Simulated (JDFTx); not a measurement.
## TiTc: single point with PBE

The system is TiTc.

```
Tc Ti
1.0
     3.11000    0.00000    0.00000
     0.00000    3.11000    0.00000
     0.00000    0.00000    3.11000
Tc Ti
1 1
Direct
  0.99897 0.01855 0.00643
  0.49422 0.50966 0.48599
```

The cell isn't the ideal one: atoms moved at random, drawn with an rms of 0.05 Å.

```
Program             : JDFTx 1.7.0 (patched build)
Task                : single point
Functional          : PBE
Potentials or basis : PseudoDojo-SR-PBE-0.5-standard
Cutoff              : 1143 eV
Density cutoff      : 9143 eV
k mesh              : 9 × 9 × 9
Occupations         : fermi-dirac, width 0.05 eV
Spin                : no spin polarisation
```

| Quantity | Value |
| --- | --- |
| Pressure | -0.6 GPa |
| Largest force | 0.548 eV/Å |
| Band gap on the k mesh | none (metal or under the smearing width) |

Forces in eV/Å, atoms in the order of the input:
```
Tc  -0.113 -0.213 -0.492
Ti   0.113  0.213  0.492
```

Stress tensor (GPa, compression positive):
```
-0.45  0.00 -0.01
 0.00 -0.50 -0.01
-0.01 -0.01 -0.77
```

Levels at points of the mesh, in eV from the Fermi level:
```
           k point  band 10  band 11  band 12  band 13  band 14  band 15  band 16  band 17  band 18
(0.00, 0.00, 0.00)    -3.91    -3.89    -0.22    -0.19    -0.19     2.54     2.58     4.23     4.23
```

It took 13 min on 1 thread of Arm Neoverse V2, on a shared host, peak memory 0.87 GiB.
